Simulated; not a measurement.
# La2SiF: a trial structure relaxed, part 2 of 3

Aim: relax a trial structure of La2SiF and see where it ends.

DFT PBE, scalar-relativistic, plane waves, PAW. Earlier steps stand in the parts before.

### 3 Rough relaxation on the coarse mesh

input.yaml

```yaml
crystal:
  lattice:
    - [-3.27214055, 3.27214055, 3.73190874]
    - [3.27214055, -3.27214055, 3.73190874]
    - [3.27214055, 3.27214055, -3.73190874]
  atoms:
    - { symbol: La, position: [0.23845, 0.26155, 0.5] }
    - { symbol: La, position: [0.73845, 0.23845, 0.9769] }
    - { symbol: La, position: [0.76155, 0.73845, 0.5] }
    - { symbol: La, position: [0.26155, 0.76155, 0.0231] }
    - { symbol: Si, position: [0.5, 0.5, 0.0] }
    - { symbol: Si, position: [0.0, 0.0, 0.0] }
    - { symbol: F, position: [0.25, 0.75, 0.5] }
    - { symbol: F, position: [0.75, 0.25, 0.5] }
basis:
  ecutwfc: 420
kpoints:
  mp_grid: { grid: [4, 4, 4] }
hamiltonian:
  xc: pbe
scf:
  occupations: { method: gaussian, width: 0.1 }
  lower_state_search: "off"
output:
  forces: true
  stress: true
  eigenvalues: true
relax:
  adjacent_minimum: "off"
  f_tol: 0.04
  max_steps: 70
  cell: { stress_tol: 0.4 }
```

Started as:

```
$ dft run input.yaml --threads 1 --pin off --max-ram 2560MiB --backend cpu --events-out ev --progress --plain --runs-dir out
```

Log:

```text
Warning: RAYON_NUM_THREADS=1 ignored (pool sized by the plan → 1); use --threads N
Engine: dft, x86_64-unknown-linux-gnu
Pseudopotentials: kind: paw
Pseudopotential: La, paw, valence charge 11, recommended cutoff 420 eV (normal), La.paw
Pseudopotential: Si, paw, valence charge 4, recommended cutoff 420 eV (normal), Si.paw
Pseudopotential: F, paw, valence charge 7, recommended cutoff 420 eV (normal), F.paw
Functional definition: PBE
  parameter kappa = 0.804
  parameter beta = 0.06672455060314922
  exchange = pbe_x(kappa = kappa, mu = beta*pi^2/3)
  correlation = pbe_c(beta = beta)
Crystal: 8 atoms, lattice volume = 159.829 Å³
Basis set: ecut = 420 eV, 3125 PW (Γ), exchange–correlation on 80×80×80 points (8 copies of the dense FFT grid, shifted against one another)
Bands: 41, of which v1, the nominal top of the filled ones, is band 33 counted from 1 (32 counted from 0)
Symmetry: 16 space group operations
Space group: I4/mcm (ITA 140), of the structure as read, at distance tolerance 5.4e-5 Å
k-points: 13 of 64
Non-local potential: La, projectors of the file, l = 0: 3, l = 1: 2, l = 2: 2, l = 3: 3
Non-local potential: Si, projectors of the file, l = 0: 2, l = 1: 2, l = 2: 2
Non-local potential: F, projectors of the file, l = 0: 2, l = 1: 2, l = 2: 1
PAW form: soft (Blöchl's): semilocal exchange-correlation on the pseudo side does not see the compensation charge
PAW one-centre angular grid: La, 590 points (default); XC on 64 Gauss nodes
PAW one-centre angular grid: Si, 110 points (default); XC on 64 Gauss nodes
PAW one-centre angular grid: F, 110 points (default); XC on 64 Gauss nodes
Initial density: superposition of atomic densities (neutral atoms: chi_scale 0, normalization atom), corrected by the library's trained network
Initial wavefunctions: pseudopotential atomic-orbital guess
Functional: x = pbe(κ = 0.804, μ = 0.2195149727645171), c = pbe(β = 0.06672455060314922)
SCF iter   1: F=—  HF=-27877.704066 eV  |F-HF|=—  |Δ(HF+E_count)|=         —  Δρ=6.22e-3  dr2=4.63e-2  ethr=1.77e-3  ⟨swp⟩=6.9  Hψ=2650  notcnv=0
preconditioner: auto → Kerker (q_TF=auto, 2.354 Å⁻¹)  [metal: Δε(μ)=0.047 eV  Ē_g=10.766 eV  σ=0.100 eV  W_gap=0.26  n_scr=42 (ndim 8)  ℏωp=21.6 eV  f_vac=0.000  D(μ)=7.03/eV (n_scr^D=62)]
SCF iter   2: F=—  HF=-27877.699960 eV  |F-HF|=—  |Δ(HF+E_count)|=   4.11e-3  Δρ=3.64e-3  dr2=1.69e-2  ethr=7.01e-5  ⟨swp⟩=2.2  Hψ=1144  notcnv=0  defer=17
SCF iter   3: F=—  HF=-27877.699261 eV  |F-HF|=—  |Δ(HF+E_count)|=   6.99e-4  Δρ=5.93e-4  dr2=8.43e-4  ethr=2.56e-5  ⟨swp⟩=2.2  Hψ=728  notcnv=0  defer=17
SCF iter   4: F=—  HF=-27877.699341 eV  |F-HF|=—  |Δ(HF+E_count)|=   8.07e-5  Δρ=2.37e-4  dr2=1.81e-4  ethr=1.28e-6  ⟨swp⟩=2.5  Hψ=888  notcnv=0  defer=17
SCF iter   5: F=—  HF=-27877.699347 eV  |F-HF|=—  |Δ(HF+E_count)|=   6.15e-6  Δρ=1.60e-4  dr2=2.48e-5  ethr=2.74e-7  ⟨swp⟩=2.0  Hψ=742  notcnv=0  defer=17
SCF iter   6: F=—  HF=-27877.699308 eV  |F-HF|=—  |Δ(HF+E_count)|=   3.90e-5  Δρ=6.87e-5  dr2=6.72e-6  ethr=3.76e-8  ⟨swp⟩=2.1  Hψ=859  notcnv=0  defer=17
SCF iter   7: F=—  HF=-27877.699308 eV  |F-HF|=—  |Δ(HF+E_count)|=   8.18e-7  Δρ=2.31e-5  dr2=9.30e-7  ethr=1.02e-8  ⟨swp⟩=2.0  Hψ=705  notcnv=0  defer=17
SCF iter   8: F=-27877.699307 eV  HF=-27877.699307 eV  |F-HF|=1.85e-8  |Δ(HF+E_count)|=   1.13e-7  Δρ=4.80e-6  dr2=4.06e-8  ethr=1.52e-10  ⟨swp⟩=12.1  Hψ=2776  notcnv=0
SCF 1 converged in 8 iterations: F = -27877.699307 eV  dr2 = 4.06e-8
relax step   1: F+E_penalty+E_count = -27877.69930744 eV  Δ(F+E_penalty+E_count) = +0.000e0 eV  max|allowed force component| = 4.471e-1 eV/Å  Δτ_max = 0.0000 Å  P = +38.307 GPa  Ω = 159.829 Å³  (8 SCF iters, dr2 threshold 1.00e-7 eV, accepted)
Crystal: 8 atoms, lattice volume = 175.614 Å³
Basis set: ecut = 420 eV, 3425 PW (Γ), exchange–correlation on 80×80×80 points (8 copies of the dense FFT grid, shifted against one another)
Initial density: handed on by an earlier stage of this run
Initial wavefunctions: those handed on with the density
SCF iter   1: F=—  HF=-27883.003192 eV  |F-HF|=—  |Δ(HF+E_count)|=         —  Δρ=2.51e-2  dr2=2.31e0  ethr=3.10e-3  ⟨swp⟩=12.9  Hψ=2908  notcnv=0
preconditioner: auto → Kerker (q_TF=auto, 2.318 Å⁻¹)  [metal: Δε(μ)=0.067 eV  Ē_g=10.718 eV  σ=0.100 eV  W_gap=0.36  n_scr=42 (ndim 8)  ℏωp=20.6 eV  f_vac=0.000  D(μ)=9.54/eV (n_scr^D=86)]
SCF iter   2: F=—  HF=-27882.538603 eV  |F-HF|=—  |Δ(HF+E_count)|=   4.65e-1  Δρ=1.21e-2  dr2=4.93e-1  ethr=3.10e-3  ⟨swp⟩=2.9  Hψ=944  notcnv=0  defer=13
SCF iter   3: F=—  HF=-27882.414445 eV  |F-HF|=—  |Δ(HF+E_count)|=   1.24e-1  Δρ=5.58e-3  dr2=1.57e-1  ethr=7.46e-4  ⟨swp⟩=4.1  Hψ=1111  notcnv=0  defer=18
SCF iter   4: F=—  HF=-27882.366960 eV  |F-HF|=—  |Δ(HF+E_count)|=   4.75e-2  Δρ=2.04e-3  dr2=1.04e-2  ethr=2.38e-4  ⟨swp⟩=2.8  Hψ=797  notcnv=0  defer=18
SCF iter   5: F=—  HF=-27882.365649 eV  |F-HF|=—  |Δ(HF+E_count)|=   1.31e-3  Δρ=6.03e-4  dr2=6.03e-4  ethr=1.57e-5  ⟨swp⟩=2.9  Hψ=1093  notcnv=0  defer=14
SCF iter   6: F=—  HF=-27882.365860 eV  |F-HF|=—  |Δ(HF+E_count)|=   2.12e-4  Δρ=1.25e-4  dr2=2.11e-5  ethr=9.13e-7  ⟨swp⟩=2.0  Hψ=913  notcnv=0  defer=14
SCF iter   7: F=—  HF=-27882.365869 eV  |F-HF|=—  |Δ(HF+E_count)|=   8.79e-6  Δρ=2.47e-5  dr2=1.50e-6  ethr=3.20e-8  ⟨swp⟩=2.0  Hψ=914  notcnv=0  defer=14
SCF iter   8: F=-27882.365870 eV  HF=-27882.365870 eV  |F-HF|=1.50e-8  |Δ(HF+E_count)|=   4.26e-7  Δρ=7.09e-6  dr2=1.10e-7  ethr=1.21e-9  ⟨swp⟩=13.8  Hψ=3307  notcnv=0
SCF 2 converged in 8 iterations: F = -27882.365870 eV  dr2 = 1.10e-7
relax step   2: F+E_penalty+E_count = -27882.36586967 eV  Δ(F+E_penalty+E_count) = -4.667e0 eV  max|allowed force component| = 4.078e-1 eV/Å  Δτ_max = 0.0159 Å  P = +23.832 GPa  Ω = 175.614 Å³  energy of the carried Pulay correction = -1.599e-2 eV  (8 SCF iters, dr2 threshold 8.00e-7 eV, accepted)
Crystal: 8 atoms, lattice volume = 191.449 Å³
Basis set: ecut = 420 eV, 3741 PW (Γ), exchange–correlation on 80×80×80 points (8 copies of the dense FFT grid, shifted against one another)
SCF iter   1: F=—  HF=-27886.087128 eV  |F-HF|=—  |Δ(HF+E_count)|=         —  Δρ=2.31e-2  dr2=2.37e0  ethr=3.10e-3  ⟨swp⟩=13.0  Hψ=3109  notcnv=0
preconditioner: auto → Kerker (q_TF=auto, 2.285 Å⁻¹)  [metal: Δε(μ)=0.055 eV  Ē_g=10.588 eV  σ=0.100 eV  W_gap=0.30  n_scr=42 (ndim 8)  ℏωp=19.7 eV  f_vac=0.000  D(μ)=6.43/eV (n_scr^D=50)]
SCF iter   2: F=—  HF=-27885.641318 eV  |F-HF|=—  |Δ(HF+E_count)|=   4.46e-1  Δρ=1.09e-2  dr2=4.99e-1  ethr=3.10e-3  ⟨swp⟩=2.9  Hψ=927  notcnv=0  defer=7
SCF iter   3: F=—  HF=-27885.533289 eV  |F-HF|=—  |Δ(HF+E_count)|=   1.08e-1  Δρ=4.77e-3  dr2=1.18e-1  ethr=7.56e-4  ⟨swp⟩=3.7  Hψ=1149  notcnv=0  defer=10
SCF iter   4: F=—  HF=-27885.503552 eV  |F-HF|=—  |Δ(HF+E_count)|=   2.97e-2  Δρ=2.31e-3  dr2=1.44e-2  ethr=1.79e-4  ⟨swp⟩=2.0  Hψ=734  notcnv=0  defer=10
SCF iter   5: F=—  HF=-27885.500540 eV  |F-HF|=—  |Δ(HF+E_count)|=   3.01e-3  Δρ=5.57e-4  dr2=8.15e-4  ethr=2.18e-5  ⟨swp⟩=2.1  Hψ=977  notcnv=0  defer=12
SCF iter   6: F=—  HF=-27885.500636 eV  |F-HF|=—  |Δ(HF+E_count)|=   9.62e-5  Δρ=2.03e-4  dr2=1.02e-4  ethr=1.23e-6  ⟨swp⟩=2.3  Hψ=966  notcnv=0  defer=12
SCF iter   7: F=—  HF=-27885.500633 eV  |F-HF|=—  |Δ(HF+E_count)|=   3.25e-6  Δρ=5.01e-5  dr2=1.23e-5  ethr=1.54e-7  ⟨swp⟩=2.1  Hψ=866  notcnv=0  defer=12
SCF iter   8: F=—  HF=-27885.500633 eV  |F-HF|=—  |Δ(HF+E_count)|=   4.30e-7  Δρ=2.19e-5  dr2=1.72e-6  ethr=1.87e-8  ⟨swp⟩=2.2  Hψ=884  notcnv=0  defer=12
SCF iter   9: F=-27885.500633 eV  HF=-27885.500633 eV  |F-HF|=3.00e-8  |Δ(HF+E_count)|=   2.85e-8  Δρ=4.20e-6  dr2=4.52e-8  ethr=1.21e-9  ⟨swp⟩=16.2  Hψ=3454  notcnv=0
the search or the solves at the SCF's close seem to have found levels that the self-consistency loop had missed (the run counts 1). By its estimate they hold under 1e-12 electrons; where the run keeps them, the occupations were computed again with them
SCF 3 converged in 9 iterations: F = -27885.500633 eV  dr2 = 4.52e-8
relax step   3: F+E_penalty+E_count = -27885.50063257 eV  Δ(F+E_penalty+E_count) = -3.135e0 eV  max|allowed force component| = 4.924e-1 eV/Å  Δτ_max = 0.0404 Å  P = +13.856 GPa  Ω = 191.449 Å³  energy of the carried Pulay correction = -3.059e-2 eV  (9 SCF iters, dr2 threshold 8.00e-7 eV, accepted)
[... from here on, the SCF cycles and remarks between the steps are left out ...]
relax step   4: F+E_penalty+E_count = -27887.78876641 eV  Δ(F+E_penalty+E_count) = -2.288e0 eV  max|allowed force component| = 6.680e-1 eV/Å  Δτ_max = 0.1011 Å  P = +5.823 GPa  Ω = 204.543 Å³  energy of the carried Pulay correction = -4.172e-2 eV  (8 SCF iters, dr2 threshold 8.00e-7 eV, accepted)
relax step   5: F+E_penalty+E_count = -27889.77766139 eV  Δ(F+E_penalty+E_count) = -1.989e0 eV  max|allowed force component| = 7.720e-1 eV/Å  Δτ_max = 0.1953 Å  P = +0.797 GPa  Ω = 208.585 Å³  energy of the carried Pulay correction = -4.500e-2 eV  (9 SCF iters, dr2 threshold 8.00e-7 eV, accepted)
relax step   6: F+E_penalty+E_count = -27891.08415231 eV  Δ(F+E_penalty+E_count) = -1.306e0 eV  max|allowed force component| = 6.251e-1 eV/Å  Δτ_max = 0.1951 Å  P = -0.486 GPa  Ω = 206.557 Å³  energy of the carried Pulay correction = -4.336e-2 eV  (8 SCF iters, dr2 threshold 8.00e-7 eV, accepted)
relax step   7: F+E_penalty+E_count = -27891.47646568 eV  Δ(F+E_penalty+E_count) = -3.923e-1 eV  max|allowed force component| = 4.987e-1 eV/Å  Δτ_max = 0.1945 Å  P = +1.467 GPa  Ω = 203.131 Å³  energy of the carried Pulay correction = -4.056e-2 eV  (8 SCF iters, dr2 threshold 8.00e-7 eV, accepted)
relax step   8: F+E_penalty+E_count = -27891.57770603 eV  Δ(F+E_penalty+E_count) = -1.012e-1 eV  max|allowed force component| = 8.447e-2 eV/Å  Δτ_max = 0.0731 Å  P = -0.135 GPa  Ω = 203.733 Å³  energy of the carried Pulay correction = -4.106e-2 eV  (8 SCF iters, dr2 threshold 8.00e-7 eV, accepted)
relax step   9: F+E_penalty+E_count = -27891.58713981 eV  Δ(F+E_penalty+E_count) = -9.434e-3 eV  max|allowed force component| = 2.037e-2 eV/Å  Δτ_max = 0.0032 Å  P = +0.082 GPa  Ω = 202.525 Å³  energy of the carried Pulay correction = -4.006e-2 eV  (6 SCF iters, dr2 threshold 8.00e-7 eV, accepted)
relax step  10: F+E_penalty+E_count = -27891.59699369 eV  Δ(F+E_penalty+E_count) = -9.854e-3 eV  max|allowed force component| = 1.627e-2 eV/Å  Δτ_max = 0.0083 Å  P = +0.288 GPa  Ω = 199.626 Å³  energy of the carried Pulay correction = -3.764e-2 eV  (7 SCF iters, dr2 threshold 6.46e-7 eV, accepted)
relax step  11: F+E_penalty+E_count = -27892.49282796 eV  Δ(F+E_penalty+E_count) = -8.958e-1 eV  max|allowed force component| = 1.605e-2 eV/Å  Δτ_max = 0.0000 Å  P = +4.797 GPa  Ω = 199.626 Å³  stress off target by 6.78e0 GPa  SCF on the basis re-selected at this cell (its energy is not comparable with the rows above)  (7 SCF iters)
relax step  12: F+E_penalty+E_count = -27892.80809439 eV  Δ(F+E_penalty+E_count) = -3.153e-1 eV  max|allowed force component| = 8.232e-2 eV/Å  Δτ_max = 0.0083 Å  P = +0.646 GPa  Ω = 209.258 Å³  energy of the carried Pulay correction = -9.419e-3 eV  (8 SCF iters, dr2 threshold 8.00e-7 eV, accepted)
relax step  13: F+E_penalty+E_count = -27892.82373355 eV  Δ(F+E_penalty+E_count) = -1.564e-2 eV  max|allowed force component| = 5.528e-2 eV/Å  Δτ_max = 0.0243 Å  P = -0.033 GPa  Ω = 207.704 Å³  energy of the carried Pulay correction = -7.761e-3 eV  (7 SCF iters, dr2 threshold 8.00e-7 eV, accepted)
relax step  14: F+E_penalty+E_count = -27892.83152461 eV  Δ(F+E_penalty+E_count) = -7.791e-3 eV  max|allowed force component| = 3.985e-2 eV/Å  Δτ_max = 0.0027 Å  P = -0.169 GPa  Ω = 206.268 Å³  energy of the carried Pulay correction = -6.302e-3 eV  (7 SCF iters, dr2 threshold 1.91e-7 eV, accepted)
relax step  15: F+E_penalty+E_count = -27892.88533528 eV  Δ(F+E_penalty+E_count) = -5.381e-2 eV  max|allowed force component| = 4.295e-2 eV/Å  Δτ_max = 0.0173 Å  P = -0.336 GPa  Ω = 197.979 Å³  energy of the carried Pulay correction = +5.712e-4 eV  (8 SCF iters, dr2 threshold 4.04e-7 eV, accepted)
relax step  16: F+E_penalty+E_count = -27892.85458569 eV  Δ(F+E_penalty+E_count) = +3.075e-2 eV  max|allowed force component| = 1.012e-2 eV/Å  Δτ_max = 0.0182 Å  P = +0.265 GPa  Ω = 188.613 Å³  energy of the carried Pulay correction = +5.651e-3 eV  (8 SCF iters, dr2 threshold 8.00e-7 eV, rejected (line search))
relax step  17: F+E_penalty+E_count = -27892.88190177 eV  Δ(F+E_penalty+E_count) = +3.434e-3 eV  max|allowed force component| = 5.001e-2 eV/Å  Δτ_max = 0.0090 Å  P = +1.161 GPa  Ω = 190.822 Å³  energy of the carried Pulay correction = +4.822e-3 eV  (9 SCF iters, rejected (line search))
relax step  18: F+E_penalty+E_count = -27892.89372680 eV  Δ(F+E_penalty+E_count) = -8.392e-3 eV  max|allowed force component| = 1.548e-3 eV/Å  Δτ_max = 0.0003 Å  P = -0.100 GPa  Ω = 196.218 Å³  energy of the carried Pulay correction = +1.736e-3 eV  (9 SCF iters, accepted)
relax step  19: F+E_penalty+E_count = -27892.90358807 eV  Δ(F+E_penalty+E_count) = -9.861e-3 eV  max|allowed force component| = 2.133e-3 eV/Å  Δτ_max = 0.0089 Å  P = -0.028 GPa  Ω = 193.064 Å³  energy of the carried Pulay correction = +3.566e-3 eV  (7 SCF iters, dr2 threshold 6.68e-7 eV, accepted)
iter 1 solved again at ethr=8.12e-7 eV; its pass at ethr=3.10e-3 eV (dr2=5.36e-4 eV) is discarded
SCF iter   1: F=—  HF=-27892.926297 eV  |F-HF|=—  |Δ(HF+E_count)|=         —  Δρ=6.11e-4  dr2=1.05e-4  ethr=8.12e-7  ⟨swp⟩=4.5  Hψ=4286  notcnv=0
preconditioner: auto → Kerker (q_TF=auto, 2.281 Å⁻¹)  [metal: Δε(μ)=0.028 eV  Ē_g=10.886 eV  σ=0.100 eV  W_gap=0.16  n_scr=36 (ndim 8)  ℏωp=19.6 eV  f_vac=0.000  D(μ)=12.44/eV (n_scr^D=142)]
SCF iter   2: F=—  HF=-27892.926561 eV  |F-HF|=—  |Δ(HF+E_count)|=   2.64e-4  Δρ=2.87e-4  dr2=2.49e-5  ethr=1.58e-7  ⟨swp⟩=2.0  Hψ=826  notcnv=0
SCF iter   3: F=—  HF=-27892.926715 eV  |F-HF|=—  |Δ(HF+E_count)|=   1.54e-4  Δρ=1.09e-4  dr2=2.90e-6  ethr=3.77e-8  ⟨swp⟩=2.0  Hψ=811  notcnv=0
SCF iter   4: F=—  HF=-27892.926740 eV  |F-HF|=—  |Δ(HF+E_count)|=   2.57e-5  Δρ=5.30e-6  dr2=2.76e-8  ethr=4.39e-9  ⟨swp⟩=2.0  Hψ=887  notcnv=0
SCF iter   5: F=-27892.926740 eV  HF=-27892.926740 eV  |F-HF|=6.11e-10  |Δ(HF+E_count)|=   2.89e-8  Δρ=1.09e-6  dr2=2.62e-9  ethr=7.76e-12  ⟨swp⟩=8.0  Hψ=2611  notcnv=0
SCF 20 converged in 5 iterations: F = -27892.926740 eV  dr2 = 2.62e-9
relax step  20: F+E_penalty+E_count = -27892.92674047 eV  Δ(F+E_penalty+E_count) = -2.315e-2 eV  max|allowed force component| = 2.190e-3 eV/Å  Δτ_max = 0.0000 Å  P = +0.201 GPa  Ω = 193.064 Å³  stress off target by 3.23e-1 GPa  SCF on the basis re-selected at this cell (its energy is not comparable with the rows above)  (5 SCF iters)
basis re-selected at this cell: Δ(F+E_penalty+E_count) = -2.315e-2 eV, ΔP = +0.229 GPa vs the last step (what re-selecting the basis moved, of the pressure what is left beyond the Pulay correction that the steps carried, after the strain that the cell walked since its last selection, with what the two solves' SCF thresholds leave and, on support functions, any second-order correction that the steps lacked; it is no measure of the basis error at this ecutwfc). This SCF's stress stands 3.23e-1 GPa from its target on what of the cell is left free (relax.cell.stress_tol is 4.00e-1 GPa) and its largest allowed force component is 2.19e-3 eV/Å (relax.f_tol is 4.00e-2 eV/Å): within both
SCF converged after 5 iterations
Free energy (F): -27892.926740 eV
Harris-Foulkes:  -27892.926740 eV  (|F-HF|=6.11e-10)
Internal energy: -27892.864561 eV  (E = F + TS)
E sigma→0 (E₀):  -27892.895651 eV
Entropy (-TS):   -0.062179 eV (-7.772 meV/atom)
Fermi energy:    10.880905 eV
--- Per-component energies (eV) ---
  E_band       = -199.010710
  E_kinetic    = 1263.665201
  E_local      = -3116.422968  (includes V_loc(G=0)·N_el)
  E_nonlocal   = 584.950272
  E_hartree    = 1174.839988
  E_xc         = -826.188123
  E_vxc        = -887.063549  (∫ρ·V_xc dr)
  E_paw        = -23094.824412  (= ΣΔE_a)
  E_vpaw       = -393.824987  (= ΣTr[D̂ρ^β])
  E_aug_tail   = 0.004141  (compensation charges beyond the density's cutoff)
  E_ewald      = -3878.888660
  E_smearing   = -0.062179  (= −TS)
  E_closure    = 0.000000  (closes the sum)
  Σ components = -27892.926740   (vs F -27892.926740, Δ=0.00e0)
--- Forces (eV/Å), atoms counted from 1 ---
  atom   1  La     0.00218977    -0.00218977     0.00000000
  atom   2  La    -0.00218977    -0.00218977     0.00000000
  atom   3  La    -0.00218977     0.00218977     0.00000000
  atom   4  La     0.00218977     0.00218977     0.00000000
  atom   5  Si    -0.00000000     0.00000000     0.00000000
  atom   6  Si    -0.00000000    -0.00000000     0.00000000
  atom   7  F      0.00000000     0.00000000     0.00000000
  atom   8  F      0.00000000     0.00000000     0.00000000
  max |Σ_I F_I| component: 4.34e-19 eV/Å
--- Stress (GPa, compression-positive) ---
        0.323446       0.000000      -0.000000
        0.000000       0.323446       0.000000
       -0.000000       0.000000      -0.042615
  P = ⅓ Tr σ = 0.2014 GPa (2.014 kbar)
--- Band table (eV; the first three rows and the last of 13) ---
  k-point 0: bands = ["-22.4106", "-22.2558", "-22.0131", "-22.0131", "-15.7722", "-15.5077", "-6.7906", "-6.7906", "-6.4759", "-6.1471", "-6.1471", "-5.8048", "-5.7336", "-5.6984", "-5.6984", "-5.6243", "-5.3429", "-5.2794", "1.9675", "2.4263", "2.8642", "2.8642", "3.1082", "3.1082", "3.9272", "6.7221", "6.9345", "8.5653", "8.5653", "9.6919", "9.6919", "10.1343", "10.6319", "11.1112", "11.5996", "11.5996", "11.9632", "11.9678", "12.0805", "12.0805", "12.2393"]
  k-point 1: bands = ["-22.3865", "-22.2672", "-22.0282", "-22.0131", "-15.7682", "-15.5088", "-6.7912", "-6.7061", "-6.4316", "-6.1600", "-6.1140", "-5.9639", "-5.8603", "-5.6315", "-5.5949", "-5.5669", "-5.4322", "-5.3059", "2.1256", "2.3890", "2.8635", "2.9541", "2.9837", "3.1119", "3.9104", "6.5210", "7.0950", "8.0368", "8.7776", "9.6194", "9.8248", "10.6216", "10.7017", "10.7517", "10.8431", "11.7362", "11.9601", "12.0672", "12.1513", "12.1788", "12.1926"]
  k-point 2: bands = ["-22.3512", "-22.2894", "-22.0438", "-22.0132", "-15.7641", "-15.5098", "-6.7919", "-6.6044", "-6.3277", "-6.2651", "-6.0356", "-6.0226", "-5.9845", "-5.6098", "-5.5681", "-5.5602", "-5.5028", "-5.3103", "2.3005", "2.3534", "2.8613", "2.8626", "3.0483", "3.1149", "3.8899", "6.3609", "7.2917", "7.5648", "8.9111", "9.5941", "9.8762", "10.2018", "10.7279", "10.9157", "11.1551", "11.9445", "11.9556", "11.9754", "12.0405", "12.0946", "12.2151"]
  k-point 12: bands = ["-22.2892", "-22.2892", "-22.1287", "-21.9954", "-15.7559", "-15.5119", "-6.6445", "-6.5644", "-6.3174", "-6.3174", "-6.2543", "-5.8486", "-5.7381", "-5.7017", "-5.7017", "-5.5607", "-5.5607", "-5.4116", "2.2819", "2.5974", "2.8654", "2.8654", "3.0465", "3.0465", "3.8532", "6.0646", "7.6131", "7.8634", "7.8634", "9.9738", "10.5701", "10.5866", "10.5866", "11.0797", "11.0797", "11.0904", "11.3426", "11.3426", "11.7753", "11.8115", "12.2136"]
--- Relaxed structure (18 steps of the walk, 16 accepted, 2 SCFs on fresh bases) ---
  F+E_penalty+E_count = -27892.92674047 eV   max|allowed force component| = 2.190e-3 eV/Å   (the final SCF, on the basis selected at the relaxed cell)
  cell:  # Å, volume = 193.0638 Å³
    - [-4.249498327900413, 4.249498327900413, 2.67279451840937]
    - [4.249498327900413, -4.249498327900413, 2.67279451840937]
    - [4.249498327900413, 4.249498327900413, -2.67279451840937]
  atoms:
    - { symbol: La, position: [0.1715354563615093, 0.32846454363849065, 0.49999999999999994] }
    - { symbol: La, position: [0.6715354563615091, 0.17153545636150927, 0.8430709127230184] }
    - { symbol: La, position: [0.8284645436384908, 0.6715354563615095, 0.5] }
    - { symbol: La, position: [0.32846454363849065, 0.8284645436384905, 0.15692908727698132] }
    - { symbol: Si, position: [0.5, 0.5, -1.2404668507416661e-18] }
    - { symbol: Si, position: [2.122668651102317e-20, -1.261693537252687e-18, -1.2404668507416629e-18] }
    - { symbol: F, position: [0.24999999999999997, 0.7500000000000001, 0.5000000000000001] }
    - { symbol: F, position: [0.7500000000000001, 0.24999999999999997, 0.5000000000000001] }
```

Run time: 98 s. Hardware: 1 thread of Intel Xeon 6975P-C (Granite Rapids), shared host; peak memory 0.53 GiB.

Relaxation path:

| step | E - E(step 1) (eV/cell) | largest force component (eV/Å) | pressure (GPa) | volume (Å³) |
| --- | --- | --- | --- | --- |
| 1 | 0.0000 | 0.4471 | 38.31 | 159.83 |
| 2 | -4.6666 | 0.4078 | 23.83 | 175.61 |
| 3 | -7.8013 | 0.4924 | 13.86 | 191.45 |
| 4 | -10.0895 | 0.6680 | 5.82 | 204.54 |
| 5 | -12.0784 | 0.7720 | 0.80 | 208.58 |
| 6 | -13.3848 | 0.6251 | -0.49 | 206.56 |
| 7 | -13.7772 | 0.4987 | 1.47 | 203.13 |
| 8 | -13.8784 | 0.0845 | -0.13 | 203.73 |
| 9 | -13.8878 | 0.0204 | 0.08 | 202.53 |
| 10 | -13.8977 | 0.0163 | 0.29 | 199.63 |
| 11 | -14.7935 | 0.0161 | 4.80 | 199.63 |
| 12 | -15.1088 | 0.0823 | 0.65 | 209.26 |
| 13 | -15.1244 | 0.0553 | -0.03 | 207.70 |
| 14 | -15.1322 | 0.0398 | -0.17 | 206.27 |
| 15 | -15.1860 | 0.0429 | -0.34 | 197.98 |
| 16 | -15.1553 | 0.0101 | 0.26 | 188.61 |
| 17 | -15.1826 | 0.0500 | 1.16 | 190.82 |
| 18 | -15.1944 | 0.0015 | -0.10 | 196.22 |
| 19 | -15.2043 | 0.0021 | -0.03 | 193.06 |
| 20 | -15.2274 | 0.0022 | 0.20 | 193.06 |

Step 1 is the start. Steps 11, 20 each repeat the geometry before them on a plane-wave basis chosen anew, so the energy can jump there without any move. Steps 16, 17 were tried and not accepted.

Lengths and angles in the start's conventional setting:

|  | before | after | change |
| --- | --- | --- | --- |
| a (Å) | 6.544 | 8.499 | +29.9 % |
| b (Å) | 6.544 | 8.499 | +29.9 % |
| c (Å) | 7.464 | 5.346 | -28.4 % |
| volume (Å³/atom) | 19.98 | 24.13 | +20.8 % |
| shortest distance (Å) | 2.316 | 2.457 | +6.1 % |
| space group (0.01 Å) | I4/mcm | I4/mcm | same |

Forces and stress were held to the start's 16 operations: a distortion of lower symmetry was not tested.

[end of part 2 of 3]
